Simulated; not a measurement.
# Nb2O5: As on a Nb site, part 3 of 4

What does As on a Nb site do to the electrons of Nb2O5 (C2/m host)? The defect is relaxed in a supercell and its densities are compared with the perfect crystal's.

DFT PBE, scalar-relativistic, plane waves, PAW. Earlier steps stand in the parts before.

## Step 4: The neutral defect

Contents of input.yaml:

```yaml
crystal:
  lattice:
    - [-6.444901, -1.929412, -4.018187]
    - [6.562584, -1.929412, -4.018187]
    - [-0.117684, -7.717648, 8.036373]
  atoms:
    - { symbol: As, position: [0.8366893106, 0.5323880369, 0.1579769462], spin: 0.2 }
    - { symbol: Nb, position: [0.1689802205, 0.8797718886, 0.48496689] }
    - { symbol: Nb, position: [0.5086222657, 0.2129531464, 0.3162284389] }
    - { symbol: Nb, position: [0.4975972467, 0.2101938807, 0.8262374195] }
    - { symbol: Nb, position: [0.8342522244, 0.544329471, 0.6562980042] }
    - { symbol: Nb, position: [0.157814512, 0.8653314265, 0.9982808397] }
    - { symbol: Nb, position: [0.8289807581, 0.1244308297, 0.0111821338] }
    - { symbol: Nb, position: [0.1699073663, 0.4625208889, 0.3422141889] }
    - { symbol: Nb, position: [0.5142430951, 0.7833570979, 0.1765231253] }
    - { symbol: Nb, position: [0.4945625804, 0.7929425087, 0.6773580011] }
    - { symbol: Nb, position: [0.8316758842, 0.1257535212, 0.5100570915] }
    - { symbol: Nb, position: [0.1606368339, 0.4573583154, 0.8460718504] }
    - { symbol: O, position: [0.9780205909, 0.6758039233, 0.0867708493], spin: 0.2 }
    - { symbol: O, position: [0.3213421259, 0.0284738477, 0.4142759711] }
    - { symbol: O, position: [0.6663469899, 0.3635938459, 0.24305186] }
    - { symbol: O, position: [0.6427104702, 0.3521861426, 0.7494555149] }
    - { symbol: O, position: [0.982898967, 0.6905200832, 0.5835296047] }
    - { symbol: O, position: [0.3027717083, 0.0090073715, 0.9207758979] }
    - { symbol: O, position: [0.6810005367, 0.9787261952, 0.0865616766] }
    - { symbol: O, position: [0.0261323138, 0.3135216956, 0.4165362754] }
    - { symbol: O, position: [0.3592609104, 0.6475225552, 0.2528313889] }
    - { symbol: O, position: [0.3459136762, 0.6449941616, 0.7495096597] }
    - { symbol: O, position: [0.6833792782, 0.9808776123, 0.5847688222] }
    - { symbol: O, position: [0.0099783977, 0.3072687258, 0.9168861423] }
    - { symbol: O, position: [-0.0011817736, 0.0040847664, 0.0095800678] }
    - { symbol: O, position: [0.3378435526, 0.3333615086, 0.3237254608] }
    - { symbol: O, position: [0.678974009, 0.6572961318, 0.1687277566], spin: 0.2 }
    - { symbol: O, position: [0.6636695204, 0.6684799283, 0.6667452635] }
    - { symbol: O, position: [0.0014222496, 0.0018430404, 0.498957] }
    - { symbol: O, position: [0.3264480136, 0.329390173, 0.8335058225] }
    - { symbol: O, position: [0.317093973, 0.6775081534, 0.002679943] }
    - { symbol: O, position: [0.6547958484, 0.0179343476, 0.3323334451] }
    - { symbol: O, position: [0.9718628842, 0.3619500446, 0.166635204] }
    - { symbol: O, position: [0.9787309197, 0.3516863303, 0.6663429192] }
    - { symbol: O, position: [0.3115911465, 0.6859906622, 0.49746063] }
    - { symbol: O, position: [0.6424479886, 0.0186384318, 0.8374025726] }
    - { symbol: O, position: [0.3581447333, 0.9834516771, 0.1692354987] }
    - { symbol: O, position: [0.6876968062, 0.3190599747, 0.4953688157] }
    - { symbol: O, position: [0.0129549123, 0.6477344187, 0.3281842507], spin: 0.2 }
    - { symbol: O, position: [0.0134346994, 0.6443828067, 0.8346952522] }
    - { symbol: O, position: [0.3496030932, 0.9836445497, 0.6656184029] }
    - { symbol: O, position: [0.6818126732, 0.3234667058, 1.0065105696], spin: 0.2 }
magnetization:
  spin_polarized: true
basis:
  ecutwfc: 420
  fft_grid_basis: typed
kpoints:
  mp_grid: { grid: [2, 2, 1] }
hamiltonian:
  xc: pbe
  pseudopotentials: { kind: paw }
scf:
  occupations: { method: gaussian, width: 0.05 }
output:
  forces: true
  stress: false
  eigenvalues: true
  bader: true
  write_density: true
  volumetric_format: npy
  populations: true
```

Started as:

```sh
$ dft run input.yaml --threads 4 --pin off --max-ram 10240MiB --backend cpu --events-out ev --progress --plain --runs-dir out
```

The log of the run:

```text
Warning: RAYON_NUM_THREADS=4 ignored (pool sized by the plan → 4); use --threads N
Engine: dft, aarch64-unknown-linux-gnu
Pseudopotentials: kind: paw
Pseudopotential: As, paw, valence charge 15, recommended cutoff 420 eV (normal), As.paw
Pseudopotential: Nb, paw, valence charge 13, recommended cutoff 420 eV (normal), Nb.paw
Pseudopotential: O, paw, valence charge 6, recommended cutoff 420 eV (normal), O.paw
Functional definition: PBE
  parameter kappa = 0.804
  parameter beta = 0.06672455060314922
  exchange = pbe_x(kappa = kappa, mu = beta*pi^2/3)
  correlation = pbe_c(beta = beta)
Crystal: 42 atoms, lattice volume = 605.062 Å³
Basis set: ecut = 420 eV, 11793 PW (Γ), exchange–correlation on 108×108×150 points (8 copies of the dense FFT grid, shifted against one another)
Bands: 212, of which v1, the nominal top of the filled ones, is band 169 counted from 1 (168 counted from 0)
Symmetry: 1 space group operations
Space group: P1 (ITA 1), of the structure as read, at distance tolerance 8.5e-5 Å
Magnetic group: BNS 1.1 (UNI 1), of the structure as read, at distance tolerance 8.5e-5 Å
k-points: 4
Non-local potential: As, projectors of the file, l = 0: 2, l = 1: 2, l = 2: 3, l = 3: 1
Non-local potential: Nb, projectors of the file, l = 0: 3, l = 1: 2, l = 2: 2, l = 3: 1
Non-local potential: O, projectors of the file, l = 0: 2, l = 1: 2, l = 2: 1
PAW form: soft (Blöchl's): semilocal exchange-correlation on the pseudo side does not see the compensation charge
PAW one-centre angular grid: As, 590 points (default); XC on 64 Gauss nodes
PAW one-centre angular grid: Nb, 590 points (default); XC on 64 Gauss nodes
PAW one-centre angular grid: O, 110 points (default); XC on 64 Gauss nodes
Initial density: superposition of atomic densities (chi_scale 0.1, normalization cell, long waves kept (reshape's long-wave potential 0.24 eV rms))
Starting moments: Σ|m| = 1 μB on 5 of 42 sites
Initial wavefunctions: pseudopotential atomic-orbital guess
Functional: x = pbe(κ = 0.804, μ = 0.2195149727645171), c = pbe(β = 0.06672455060314922)
SCF iter   1: F=—  HF=-71989.190859 eV  |F-HF|=—  |Δ(HF+E_count)|=         —  Δρ=4.67e-2 (↑4.67e-2 ↓4.59e-2)  dr2=6.00e1  dr2_m=1.17e-1  M=0.000 μB ∫|m|=0.147 μB  β_m=0.30  ethr=3.10e-3  ⟨swp⟩=5.5  Hψ=5751  notcnv=0  defer=94
Mixer restart at iter 1: flushing history
preconditioner: auto → Resta (q_TF=auto, 2.476 Å⁻¹)  ε∞=5.2  [insulator: Δε(μ)=0.882 eV  Ē_g=11.477 eV  σ=0.050 eV  W_gap=1.00  n_scr=152 (ndim 8)  ℏωp=23.4 eV  f_vac=0.100  D(μ)=0.00/eV (n_scr^D=0)  ε∞_Penn≈5.2]
spin=Collinear: Resta preconditioning applied to the charge; magnetization (m = ρ↑ − ρ↓) channel mixes plain (no charge-response kernel on spin).
SCF iter   2: F=—  HF=-71980.369680 eV  |F-HF|=—  |Δ(HF+E_count)|=    8.82e0  Δρ=2.32e-2 (↑2.28e-2 ↓2.32e-2)  dr2=1.13e1  dr2_m=6.41e-2  M=0.000 μB ∫|m|=0.105 μB  β_m=0.38  ethr=3.10e-3  ⟨swp⟩=2.0  Hψ=2952  notcnv=0  defer=292
SCF iter   3: F=—  HF=-71982.879207 eV  |F-HF|=—  |Δ(HF+E_count)|=    2.51e0  Δρ=1.39e-2 (↑1.32e-2 ↓1.39e-2)  dr2=2.56e0  dr2_m=1.89e-2  M=0.000 μB ∫|m|=0.066 μB  β_m=0.62  ethr=3.10e-3  ⟨swp⟩=2.0  Hψ=2640  notcnv=0  defer=294
SCF iter   4: F=—  HF=-71985.204050 eV  |F-HF|=—  |Δ(HF+E_count)|=    2.32e0  Δρ=4.59e-3 (↑4.59e-3 ↓4.45e-3)  dr2=4.30e-1  dr2_m=3.12e-4  M=0.000 μB ∫|m|=0.016 μB  β_m=0.60  ethr=7.59e-4  ⟨swp⟩=3.0  Hψ=2790  notcnv=0  defer=294
SCF iter   5: F=—  HF=-71985.187305 eV  |F-HF|=—  |Δ(HF+E_count)|=   1.67e-2  Δρ=2.05e-3 (↑2.05e-3 ↓1.97e-3)  dr2=1.21e-1  dr2_m=3.98e-5  M=0.000 μB ∫|m|=0.008 μB  β_m=0.66  ethr=1.27e-4  ⟨swp⟩=2.0  Hψ=2654  notcnv=0  defer=294
SCF iter   6: F=—  HF=-71985.212072 eV  |F-HF|=—  |Δ(HF+E_count)|=   2.48e-2  Δρ=9.86e-4 (↑9.71e-4 ↓9.86e-4)  dr2=3.66e-2  dr2_m=6.00e-6  M=0.000 μB ∫|m|=0.003 μB  β_m=0.62  ethr=3.59e-5  ⟨swp⟩=2.0  Hψ=2504  notcnv=0  defer=294
SCF iter   7: F=—  HF=-71985.218283 eV  |F-HF|=—  |Δ(HF+E_count)|=   6.21e-3  Δρ=4.49e-4 (↑4.49e-4 ↓4.46e-4)  dr2=8.95e-3  dr2_m=4.85e-7  M=0.000 μB ∫|m|=0.001 μB  β_m=0.67  ethr=1.08e-5  ⟨swp⟩=2.0  Hψ=2464  notcnv=0  defer=294
SCF iter   8: F=—  HF=-71985.222900 eV  |F-HF|=—  |Δ(HF+E_count)|=   4.62e-3  Δρ=2.67e-4 (↑2.62e-4 ↓2.67e-4)  dr2=2.62e-3  dr2_m=2.93e-7  M=0.000 μB ∫|m|=0.000 μB  β_m=0.69  ethr=2.65e-6  ⟨swp⟩=2.0  Hψ=2457  notcnv=0  defer=294
SCF iter   9: F=—  HF=-71985.225200 eV  |F-HF|=—  |Δ(HF+E_count)|=   2.30e-3  Δρ=1.25e-4 (↑1.25e-4 ↓1.25e-4)  dr2=4.73e-4  dr2_m=3.48e-8  M=0.000 μB ∫|m|=0.000 μB  β_m=0.68  ethr=7.75e-7  ⟨swp⟩=2.0  Hψ=2489  notcnv=0  defer=294
SCF iter  10: F=—  HF=-71985.225417 eV  |F-HF|=—  |Δ(HF+E_count)|=   2.17e-4  Δρ=8.14e-5 (↑8.14e-5 ↓8.04e-5)  dr2=1.70e-4  dr2_m=2.00e-8  M=0.000 μB ∫|m|=0.000 μB  β_m=0.63  ethr=1.40e-7  ⟨swp⟩=2.0  Hψ=2554  notcnv=0  defer=294
SCF iter  11: F=—  HF=-71985.225482 eV  |F-HF|=—  |Δ(HF+E_count)|=   6.58e-5  Δρ=4.20e-5 (↑4.20e-5 ↓4.14e-5)  dr2=3.97e-5  dr2_m=1.17e-8  M=0.000 μB ∫|m|=0.000 μB  β_m=0.60  ethr=5.02e-8  ⟨swp⟩=2.0  Hψ=2490  notcnv=0  defer=294
SCF iter  12: F=—  HF=-71985.225175 eV  |F-HF|=—  |Δ(HF+E_count)|=   3.07e-4  Δρ=1.63e-5 (↑1.63e-5 ↓1.62e-5)  dr2=6.57e-6  dr2_m=1.63e-9  M=0.000 μB ∫|m|=0.000 μB  β_m=0.64  ethr=1.17e-8  ⟨swp⟩=2.0  Hψ=2561  notcnv=0  defer=294
SCF iter  13: F=—  HF=-71985.225184 eV  |F-HF|=—  |Δ(HF+E_count)|=   8.57e-6  Δρ=6.24e-6 (↑6.24e-6 ↓6.19e-6)  dr2=1.05e-6  dr2_m=3.96e-10  M=0.000 μB ∫|m|=0.000 μB  β_m=0.73  ethr=1.94e-9  ⟨swp⟩=2.0  Hψ=2408  notcnv=0  defer=294
SCF iter  14: F=—  HF=-71985.225185 eV  |F-HF|=—  |Δ(HF+E_count)|=   1.50e-6  Δρ=5.84e-6 (↑5.83e-6 ↓5.84e-6)  dr2=8.77e-7  dr2_m=1.86e-11  M=0.000 μB ∫|m|=0.000 μB  β_m=0.59  ethr=3.12e-10  ⟨swp⟩=2.0  Hψ=2530  notcnv=0  defer=294
SCF iter  15: F=-71985.225185 eV  HF=-71985.225185 eV  |F-HF|=1.51e-8  |Δ(HF+E_count)|=   1.98e-8  Δρ=1.36e-6 (↑1.36e-6 ↓1.35e-6)  dr2=4.76e-8  dr2_m=8.07e-13  M=0.000 μB ∫|m|=0.000 μB  ethr=2.96e-11  ⟨swp⟩=9.4  Hψ=8491  notcnv=0
SCF 1 converged in 15 iterations: F = -71985.225185 eV  dr2 = 4.76e-8
WARN: the starting moments were not kept: the SCF closed with an absolute magnetisation of 2.0e-6 μB, where they sum to 1 μB in size (5 sites). That is at most 0.1 of that sum. Measured as dr2_m measures the in/out step, that magnetisation stands 2.0e-13 eV from none, at or under the dr2_threshold of 1.0e-7 eV: it is no larger than a step whose dr2_m would equal this threshold. The system may hold no moment; this SCF shows only that its start led to no more than that. To try another start: raise the starting moments (crystal.atoms[].spin, magnetization.per_species, magnetization.initial_magnetization, or on a non-collinear deck that types none of these the spinor_matrix: blocks that start its atoms; where the total moment is fixed, keep their sum and leave initial_magnetization as it is; typed ones take the place of any that the run laid by itself, positive ones on a crystal's lanthanoids without a Hubbard term where scf.initial_density.shell_occupations: [] is typed) or, if the notice of its spin-set hold's release reads "site moments contracting" or "site moments show no strong build", lengthen the hold (scf.mixing.spin_hold: { on: { confirm: 4 } }). Each may lead to a state that holds a moment. A second SCF, from the converged charge density, with the starting moments and any scf.initial_density.shell_occupations laid on it anew, would have followed, and was not run: the deck does not ask for one (magnetization.retry_lost_moments is false, the default). To let it run, set magnetization.retry_lost_moments: true and run the deck again, where that key's refused combinations let it; where memory then withholds it, that run's warning says so.
SCF converged after 15 iterations
Magnetization: 0.0000 μB (169.0000 up, 169.0000 down)
Absolute magnetization: 0.0000 μB (∫|ρ↑−ρ↓|, with the PAW one-centre terms)
Spin contamination: 0.0000 ħ² per cell (⟨S²⟩ above its minimum at these occupations)
Per-site moments (μB) at R_I (Å): [(-6.070802768243124e-9, 0.7081974020966195), (1.6998934051819515e-8, 0.7334998633193506), (-5.444815759982813e-8, 0.7538421344823738), (1.3976829846311949e-8, 0.73058776766545), (7.668898617299015e-9, 0.7299387300239457), (1.997512680854712e-8, 0.7355727342431044), (2.6210623298160084e-9, 0.7367080146066697), (9.715187320973436e-9, 0.7320785607270182), (3.837843426444508e-8, 0.7362017775391021), (3.4422178813237717e-9, 0.7308745228402073), (1.094273768485342e-8, 0.73361931773316), (9.347783936933177e-9, 0.7334301239846497), (7.258221825013982e-8, 0.7081974020966195), (-6.382559330601631e-8, 0.7334998633193506), (1.8118093801382437e-7, 0.7538421344823738), (-5.0799917151613824e-8, 0.73058776766545), (-1.881061613997645e-8, 0.7299387300239457), (-5.151180562928732e-8, 0.7355727342431044), (-3.5527337328358704e-8, 0.7367080146066697), (-5.1342051465760174e-8, 0.7320785607270182), (-9.429638452667804e-8, 0.7362017775391021), (-1.1660425643823645e-8, 0.7308745228402073), (-1.883852661835675e-8, 0.73361931773316), (-1.5732020267919385e-8, 0.7334301239846497), (-4.960331769246638e-10, 0.782867146847245), (6.6116497441739584e-9, 0.7872675651696386), (2.9766178947657603e-8, 0.7622792745719171), (-1.8273662676823315e-9, 0.7935362735604731), (-1.8100250675525402e-8, 0.7847818211677459), (-2.0715409826862947e-8, 0.7853080161959413), (-1.9224948384770402e-8, 0.8234386228142632), (-2.2966221790629476e-8, 0.8225428433828933), (6.168852180501109e-8, 0.8257811627786), (-5.443649378747504e-9, 0.8285495047605802), (-6.233894537497406e-9, 0.8203208652844018), (-5.878784754616081e-9, 0.820673632277396), (-3.5907695065119627e-9, 0.8121754750534512), (-2.489249349799103e-9, 0.8302637189950434), (4.557271257132048e-8, 0.7953862728649171), (-6.356166616982058e-9, 0.8287136081279546), (1.956471727547037e-9, 0.8377547822353589), (5.2904036178217856e-8, 0.7919660877240913)]
Free energy (F): -71985.225185 eV
Harris-Foulkes:  -71985.225185 eV  (|F-HF|=1.51e-8)
Internal energy: -71985.225185 eV  (E = F + TS)
E sigma→0 (E₀):  -71985.225185 eV
Fermi energy:    6.977639 eV
--- Per-component energies (eV) ---
  E_band       = -3133.821334
  E_kinetic    = 9644.782933
  E_local      = -29739.814652  (includes V_loc(G=0)·N_el)
  E_nonlocal   = 2038.004347
  E_hartree    = 11075.860927
  E_xc         = -4205.018235
  E_vxc        = -5219.153215  (∫ρ·V_xc dr)
  E_paw        = -40371.779458  (= ΣΔE_a)
  E_vpaw       = -2009.444179  (= ΣTr[D̂ρ^β])
  E_aug_tail   = 0.073310  (compensation charges beyond the density's cutoff)
  E_ewald      = -20427.334357
  E_smearing   = -0.000000  (= −TS)
  E_closure    = -0.000000  (closes the sum)
  Σ components = -71985.225185   (vs F -71985.225185, Δ=0.00e0)
--- Forces (eV/Å), atoms counted from 1 ---
  atom   1  As     0.01852069    -0.00199169     0.01085087
  atom   2  Nb     0.00733915    -0.00791110     0.01106041
  atom   3  Nb    -0.00149099    -0.04777838     0.00552845
  atom   4  Nb    -0.00195860    -0.00325454    -0.02783231
  atom   5  Nb     0.00397862     0.02812651    -0.00485796
  atom   6  Nb    -0.01980914     0.02076671     0.00006580
  atom   7  Nb     0.01176166     0.00646684    -0.01199309
  atom   8  Nb    -0.01673597    -0.02473237     0.00951744
  atom   9  Nb     0.00354840    -0.02046850     0.00859835
  atom  10  Nb    -0.01913720     0.00098405    -0.01105753
  atom  11  Nb     0.00370489    -0.00226182     0.01111153
  atom  12  Nb     0.00070021     0.04175313    -0.01737474
  atom  13  O     -0.00712923     0.00114099    -0.01087565
  atom  14  O     -0.00464829     0.00442826    -0.00700010
  atom  15  O      0.00479860    -0.00420755    -0.01208170
  atom  16  O     -0.00222036    -0.00437478     0.01703531
  atom  17  O     -0.00140860    -0.00035145    -0.00672018
  atom  18  O      0.00580228    -0.00187286     0.01676032
  atom  19  O     -0.00517931     0.00157142    -0.00753410
  atom  20  O      0.00098637     0.00167122    -0.00860501
  atom  21  O     -0.00811876    -0.00178934    -0.01376939
  atom  22  O      0.00574980    -0.00433078     0.01099735
  atom  23  O      0.00665139     0.00309580     0.00353687
  atom  24  O      0.00464826    -0.00204459     0.01877505
  atom  25  O      0.00130348    -0.00383810     0.00289239
  atom  26  O      0.01530573     0.00552072    -0.00250698
  atom  27  O      0.00222805     0.01994739    -0.00134378
  atom  28  O      0.00606438    -0.00494620     0.00592859
  atom  29  O     -0.00790259     0.00046007    -0.00023451
  atom  30  O     -0.01382986    -0.00482342     0.00868307
  atom  31  O      0.00447244    -0.01204339    -0.00282973
  atom  32  O      0.00114168     0.01978153    -0.00352337
  atom  33  O      0.00000816     0.01896660    -0.00206933
  atom  34  O     -0.00092586    -0.01105919     0.00040592
  atom  35  O      0.00210346     0.01769361     0.00177072
  atom  36  O      0.00811267    -0.01678406     0.00852972
  atom  37  O     -0.00754102     0.01031375     0.00380285
  atom  38  O      0.00110281     0.01199835    -0.00833254
  atom  39  O      0.00503558     0.00078359     0.00697633
  atom  40  O      0.00164175    -0.02723320    -0.00165040
  atom  41  O     -0.00024860    -0.00200000    -0.00226468
  atom  42  O     -0.00839802    -0.00536583     0.00160290
  max |Σ_I F_I| component: 2.81e-5 eV/Å
--- Band table (eV; the first three rows and the last of 8) ---
[... 4 lines left out ...]
--- Löwdin populations: 42 sites ---
  site symbol       q [e]    m [muB]
     0     As     13.1489    -0.0000
     1     Nb     11.4176     0.0000
     2     Nb     11.4145    -0.0000
     3     Nb     11.4203     0.0000
     4     Nb     11.4227     0.0000
     5     Nb     11.4300     0.0000
     6     Nb     11.4190     0.0000
     7     Nb     11.4143     0.0000
     8     Nb     11.4228     0.0000
     9     Nb     11.4200     0.0000
    10     Nb     11.4218     0.0000
    11     Nb     11.4196     0.0000
    12      O      6.7413     0.0000
    13      O      6.4990    -0.0000
    14      O      6.5165     0.0000
    15      O      6.5002    -0.0000
    16      O      6.4986    -0.0000
    17      O      6.5114    -0.0000
    18      O      6.5186    -0.0000
    19      O      6.5061    -0.0000
    20      O      6.5193    -0.0000
    21      O      6.4991    -0.0000
    22      O      6.5163    -0.0000
    23      O      6.5092    -0.0000
    24      O      6.5439    -0.0000
    25      O      6.5523     0.0000
    26      O      6.5998     0.0000
    27      O      6.5590    -0.0000
    28      O      6.5418    -0.0000
    29      O      6.5433    -0.0000
    30      O      6.6370    -0.0000
    31      O      6.6410    -0.0000
    32      O      6.6337     0.0000
    33      O      6.6439    -0.0000
    34      O      6.6282    -0.0000
    35      O      6.6316    -0.0000
    36      O      6.6171    -0.0000
    37      O      6.6441    -0.0000
    38      O      6.6741     0.0000
    39      O      6.6367    -0.0000
    40      O      6.6505     0.0000
    41      O      6.6788     0.0000
  spilling = 0.005433 (of n_electrons = 338.000000)
--- Bader charges: 42 sites ---
  site symbol  charge [e]  shift [e]    m [muB]
     0     As      2.6636     0.0197     0.0000
     1     Nb      2.7404     0.0058     0.0000
     2     Nb      2.7516     0.0053     0.0000
     3     Nb      2.7368     0.0059     0.0000
     4     Nb      2.7404     0.0057     0.0000
     5     Nb      2.7442     0.0054     0.0000
     6     Nb      2.7440     0.0060     0.0000
     7     Nb      2.7407     0.0054     0.0000
     8     Nb      2.7418     0.0058     0.0000
     9     Nb      2.7471     0.0056     0.0000
    10     Nb      2.7491     0.0058     0.0000
    11     Nb      2.7547     0.0057     0.0000
    12      O     -1.1482     0.0064     0.0000
    13      O     -1.0022     0.0039     0.0000
    14      O     -0.9862     0.0045     0.0000
    15      O     -1.0018     0.0040     0.0000
    16      O     -1.0009     0.0040     0.0000
    17      O     -0.9996     0.0039     0.0000
    18      O     -1.0296     0.0038     0.0000
    19      O     -1.0081     0.0039     0.0000
    20      O     -1.0243     0.0038     0.0000
    21      O     -1.0040     0.0040     0.0000
    22      O     -1.0199     0.0039     0.0000
    23      O     -1.0190     0.0039     0.0000
    24      O     -1.0934     0.0025     0.0000
    25      O     -1.0924     0.0022     0.0000
    26      O     -1.0918     0.0052     0.0000
    27      O     -1.1002     0.0022     0.0000
    28      O     -1.0905     0.0025     0.0000
    29      O     -1.0928     0.0025     0.0000
    30      O     -1.1795     0.0007     0.0000
    31      O     -1.1782     0.0007     0.0000
    32      O     -1.1366     0.0026     0.0000
    33      O     -1.1844     0.0007     0.0000
    34      O     -1.1761     0.0007     0.0000
    35      O     -1.1804     0.0007     0.0000
    36      O     -1.1582     0.0010     0.0000
    37      O     -1.1825     0.0006     0.0000
    38      O     -1.1510     0.0031     0.0000
    39      O     -1.1828     0.0006     0.0000
    40      O     -1.1834     0.0005     0.0000
    41      O     -1.1562     0.0032     0.0000
  estimated error of the sums over rays = 3.3e-4 e
```

Wall time 4 min (4 threads of Arm Neoverse N1, shared host); peak memory 2.7 GiB.

Density of the defect cell less that of the perfect one in a lattice plane of the grid's cell (edges 7.84 and 7.93 Å, at 0.167 of the third edge), which holds As and Nb and O.

Values in e/Å³, 12 rows by 12 columns:
```
 0.00  0.00  0.00 -0.04  0.09  0.02 -0.18 -0.02  0.03  0.01  0.00  0.00
 0.00 -0.01  0.00  0.00 -0.02 -0.77 -0.45  1.02  0.06 -0.01  0.00  0.00
 0.05  0.02  0.00 -0.01 -0.07 -1.21  0.06  1.02 -0.64  0.00  0.00 -0.01
 0.14  0.03  0.00 -0.04 -0.04 -0.01  0.42 -0.57 -0.44  0.81 -0.30 -0.35
 0.03  0.01 -0.01 -0.06  0.01  0.04  0.00 -0.05  0.76 -0.33  5.36 -0.36
 0.10  0.02 -0.01 -0.01  0.01  0.01  0.00  0.01  0.04 -0.69 12.88 -0.28
 1.08 -0.07 -0.01  0.00  0.00  0.00  0.00  0.00  0.09  0.00  0.01  0.55
-1.65 -0.19 -0.01  0.00  0.00  0.00 -0.01  0.02  0.16  0.04  0.07  0.74
-0.27 -0.03  0.00  0.01  0.01  0.00 -0.01  0.00  0.03  0.01  0.01 -0.24
-0.01  0.00  0.00  0.00  0.00  0.00  0.00  0.00  0.00  0.00  0.00 -0.02
 0.00  0.01  0.00  0.00 -0.05  0.01  0.02  0.00  0.00  0.01  0.00  0.00
 0.00  0.00  0.00 -0.05 -0.36  0.33  0.01 -0.01  0.00  0.02  0.00  0.00
```
Columns run along the first of these edges and rows up along the second, over one cell in 12 and 12 even steps from the bottom left corner. Atoms in the plane (fractional): As at (0.84, 0.53), Nb at (0.51, 0.78), O at (0.68, 0.66), O at (0.97, 0.36), O at (0.36, 0.98).

(Continued in part 4 of 4.)
